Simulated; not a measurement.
## Molecular dynamics of K3HS2O8

Input file:

```yaml
crystal:
  lattice:
    - [7.497408, -2.89731, 0.0]
    - [7.497408, 2.89731, 0.0]
    - [-2.25212, 0.0, 9.71554]
  atoms:
    - { symbol: K, position: [0.7559, 0.2441, 0.25] }
    - { symbol: K, position: [0.2441, 0.7559, 0.75] }
    - { symbol: K, position: [0.03844, 0.57304, 0.34804] }
    - { symbol: K, position: [0.42696, 0.96156, 0.15196] }
    - { symbol: K, position: [0.96156, 0.42696, 0.65196] }
    - { symbol: K, position: [0.57304, 0.03844, 0.84804] }
    - { symbol: H, position: [0.5, 0.5, 0.0] }
    - { symbol: H, position: [0.5, 0.5, 0.5] }
    - { symbol: S, position: [0.15666, 0.61126, 0.03823] }
    - { symbol: S, position: [0.38874, 0.84334, 0.46177] }
    - { symbol: S, position: [0.84334, 0.38874, 0.96177] }
    - { symbol: S, position: [0.61126, 0.15666, 0.53823] }
    - { symbol: O, position: [0.32352, 0.37034, 0.09827] }
    - { symbol: O, position: [0.62966, 0.67648, 0.40173] }
    - { symbol: O, position: [0.67648, 0.62966, 0.90173] }
    - { symbol: O, position: [0.37034, 0.32352, 0.59827] }
    - { symbol: O, position: [0.9242, 0.81502, 0.10803] }
    - { symbol: O, position: [0.18498, 0.0758, 0.39197] }
    - { symbol: O, position: [0.0758, 0.18498, 0.89197] }
    - { symbol: O, position: [0.81502, 0.9242, 0.60803] }
    - { symbol: O, position: [0.10782, 0.58774, 0.88652] }
    - { symbol: O, position: [0.41226, 0.89218, 0.61348] }
    - { symbol: O, position: [0.89218, 0.41226, 0.11348] }
    - { symbol: O, position: [0.58774, 0.10782, 0.38652] }
    - { symbol: O, position: [0.30014, 0.67942, 0.06161] }
    - { symbol: O, position: [0.32058, 0.69986, 0.43839] }
    - { symbol: O, position: [0.69986, 0.32058, 0.93839] }
    - { symbol: O, position: [0.67942, 0.30014, 0.56161] }
basis:
  ecutwfc: 420.0
kpoints:
  mp_grid: { grid: [2, 2, 1] }
hamiltonian:
  xc: pbe
scf:
  occupations: { method: fermi_dirac, width: 0.05 }
  lower_state_search: "off"
md:
  timestep: 0.75
  n_steps: 250
  ensemble: nvt_langevin
  temperature: 900.0
  initial_velocities: maxwell_boltzmann
  seed: 187817
  friction: 0.02
```

Launched with:

```bash
$ dft run input.yaml --threads 2 --pin off --max-ram 5120MiB --backend cpu --events-out ev --progress --plain --runs-dir out
```

It starts from an unrelaxed structure (largest force component 0.92 eV/Å).

Output, in part (step lines):

```
md step     0: t =     0.00 fs  T =   867.9 K  F+E_penalty+E_count = -21953.67605552 eV  E_kin = 3.141018 eV  (8 SCF iters)
md step     1: t =     0.75 fs  T =   907.2 K  F+E_penalty+E_count = -21953.64880267 eV  E_kin = 3.283462 eV  (9 SCF iters)
md step     2: t =     1.50 fs  T =   897.7 K  F+E_penalty+E_count = -21953.59268488 eV  E_kin = 3.248899 eV  (9 SCF iters)
md step     3: t =     2.25 fs  T =   904.0 K  F+E_penalty+E_count = -21953.51127486 eV  E_kin = 3.271817 eV  (9 SCF iters)
md step     4: t =     3.00 fs  T =   944.0 K  F+E_penalty+E_count = -21953.39861716 eV  E_kin = 3.416690 eV  (9 SCF iters)
md step     5: t =     3.75 fs  T =   960.5 K  F+E_penalty+E_count = -21953.23378149 eV  E_kin = 3.476437 eV  (7 SCF iters)
md step     6: t =     4.50 fs  T =   878.1 K  F+E_penalty+E_count = -21953.01912006 eV  E_kin = 3.178235 eV  (7 SCF iters)
md step     7: t =     5.25 fs  T =   814.8 K  F+E_penalty+E_count = -21952.79307157 eV  E_kin = 2.949146 eV  (7 SCF iters)
[... lines left out ...]
md step   250: t =   187.50 fs  T =   760.7 K  F+E_penalty+E_count = -21951.41106641 eV  E_kin = 2.753142 eV  (8 SCF iters)
```

The steps, from the saved trajectory:

```json
{"time (fs)": "0.0", "T (K)": "868", "potential energy less start (eV)": "0.000"}
{"time (fs)": "6.0", "T (K)": "792", "potential energy less start (eV)": "1.058"}
{"time (fs)": "12.0", "T (K)": "612", "potential energy less start (eV)": "1.410"}
{"time (fs)": "18.0", "T (K)": "718", "potential energy less start (eV)": "1.278"}
{"time (fs)": "24.0", "T (K)": "836", "potential energy less start (eV)": "1.000"}
{"time (fs)": "30.0", "T (K)": "629", "potential energy less start (eV)": "1.893"}
{"time (fs)": "36.0", "T (K)": "946", "potential energy less start (eV)": "1.403"}
{"time (fs)": "42.0", "T (K)": "744", "potential energy less start (eV)": "2.038"}
{"time (fs)": "48.0", "T (K)": "647", "potential energy less start (eV)": "2.726"}
{"time (fs)": "54.0", "T (K)": "671", "potential energy less start (eV)": "2.588"}
{"time (fs)": "60.0", "T (K)": "782", "potential energy less start (eV)": "2.498"}
{"time (fs)": "66.0", "T (K)": "770", "potential energy less start (eV)": "2.542"}
{"time (fs)": "72.0", "T (K)": "834", "potential energy less start (eV)": "2.353"}
{"time (fs)": "78.0", "T (K)": "735", "potential energy less start (eV)": "2.636"}
{"time (fs)": "84.0", "T (K)": "734", "potential energy less start (eV)": "3.083"}
{"time (fs)": "90.0", "T (K)": "990", "potential energy less start (eV)": "2.713"}
{"time (fs)": "96.0", "T (K)": "800", "potential energy less start (eV)": "2.940"}
{"time (fs)": "102.0", "T (K)": "1007", "potential energy less start (eV)": "2.108"}
{"time (fs)": "108.0", "T (K)": "951", "potential energy less start (eV)": "2.772"}
{"time (fs)": "114.0", "T (K)": "931", "potential energy less start (eV)": "2.668"}
{"time (fs)": "120.0", "T (K)": "1096", "potential energy less start (eV)": "2.419"}
{"time (fs)": "126.0", "T (K)": "973", "potential energy less start (eV)": "3.056"}
{"time (fs)": "132.0", "T (K)": "979", "potential energy less start (eV)": "3.036"}
{"time (fs)": "138.0", "T (K)": "924", "potential energy less start (eV)": "2.843"}
{"time (fs)": "144.0", "T (K)": "898", "potential energy less start (eV)": "3.206"}
{"time (fs)": "150.0", "T (K)": "981", "potential energy less start (eV)": "2.806"}
{"time (fs)": "156.0", "T (K)": "1026", "potential energy less start (eV)": "3.051"}
{"time (fs)": "162.0", "T (K)": "951", "potential energy less start (eV)": "3.013"}
{"time (fs)": "168.0", "T (K)": "933", "potential energy less start (eV)": "2.787"}
{"time (fs)": "174.0", "T (K)": "875", "potential energy less start (eV)": "2.650"}
{"time (fs)": "180.0", "T (K)": "932", "potential energy less start (eV)": "2.227"}
{"time (fs)": "186.0", "T (K)": "785", "potential energy less start (eV)": "2.262"}
```

The run went to its last step. A run of 0.19 ps of so small a system gives no equilibrium averages. Limits of this set-up: coarse k mesh.

Mean squared displacements from the first frame to the last, about the centre of mass: K 0.10 Å², H 0.10 Å², S 0.06 Å², O 0.11 Å².

Last frame:

```xyz
28
Lattice="7.4974 -2.8973 0.0000 7.4974 2.8973 0.0000 -2.2521 0.0000 9.7155" Properties=species:S:1:pos:R:3
K 7.145 -1.637 2.332
K 5.598 1.583 7.219
K 4.261 1.517 3.398
K 9.941 1.500 1.516
K 8.808 -1.276 6.481
K 2.585 -1.551 8.081
H 7.944 0.189 -0.115
H 6.543 -0.152 4.593
S 5.820 1.405 0.273
S 8.424 1.306 4.672
S 7.423 -1.225 9.462
S 4.667 -1.229 4.895
O 5.174 0.218 0.793
O 9.247 0.093 4.338
O 8.165 0.040 8.976
O 4.250 -0.047 5.701
O 13.063 -0.208 1.096
O 1.444 -0.473 3.800
O 0.197 0.390 8.690
O 11.764 0.350 5.375
O 3.317 1.583 8.471
O 8.552 1.502 6.176
O 9.781 -1.341 1.158
O 4.187 -1.028 3.471
O 7.316 1.148 0.400
O 6.883 1.203 4.227
O 5.902 -0.964 9.171
O 6.226 -1.217 4.853
```

Time of the run: 25 min on 2 threads of Arm Neoverse V1, with other jobs on the host, peak memory 1 GiB.
